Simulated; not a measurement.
# Ni⁺ in [Ar] 3d9: an all-electron calculation

Wanted: eigenvalues, radial structure and energy terms of the nickel ion Ni+.

The numbers are computed with a radial shooting solver on a logarithmic mesh, Libxc functionals (scalar-relativistic Kohn-Sham, PBE, spin-unpolarised, spherical densities, finite nucleus), except any that are marked as measured or tabulated.

## 1. The system

```
element            : nickel (Z = 28)
charge             : +1
electrons          : 27
configuration      : [Ar] 3d9
nuclear rms radius : 3.7757 fm
```

Outer shells as boxes (Hund's rule):

Ni⁺
```
[Ar] core
3d [↑↓][↑↓][↑↓][↑↓][↑ ]
```

## 2. Self-consistent calculation

The run's settings:

```text
Z 28
configuration [Ar] 3d9
relativity scalar-relativistic
functional pbe,pbe
spin unpolarised
nucleus finite rms 3.7757 fm
c 137.035999084
```

**Question.** What will this run give?

The runs gave:

| quantity | value |
| --- | --- |
| total energy | -1520.29907 hartree |
| exchange-correlation share of it | 4.16 % |
| −T/E | 1.0139 |
| highest occupied level | 3d, -12.963 eV |
| most extended occupied level | 3d, <r> = 1.07 bohr |
| radius at density 0.001 e/bohr³ | 3.38 bohr |
| maxima of the radial density | 3 |
| ionisation energy, NIST | 18.169 (exp.) eV |

What this shows: The radial density shows 3 maxima for 3 occupied principal shells. Relativity lifts −T/E to 1.014. Minus the highest eigenvalue, 12.963 eV, is 71 % of the tabulated ionisation energy (18.169 eV); the potential of a semilocal functional falls off too fast, so its top eigenvalue is too shallow. Spin polarisation and multiplet splitting are left out.

**Sources of the measured values.**

From NIST: ionisation energy of Ni⁺ 18.1688 eV.

Cost: the run behind this took 0.08 s of wall time on one thread (processor not recorded).
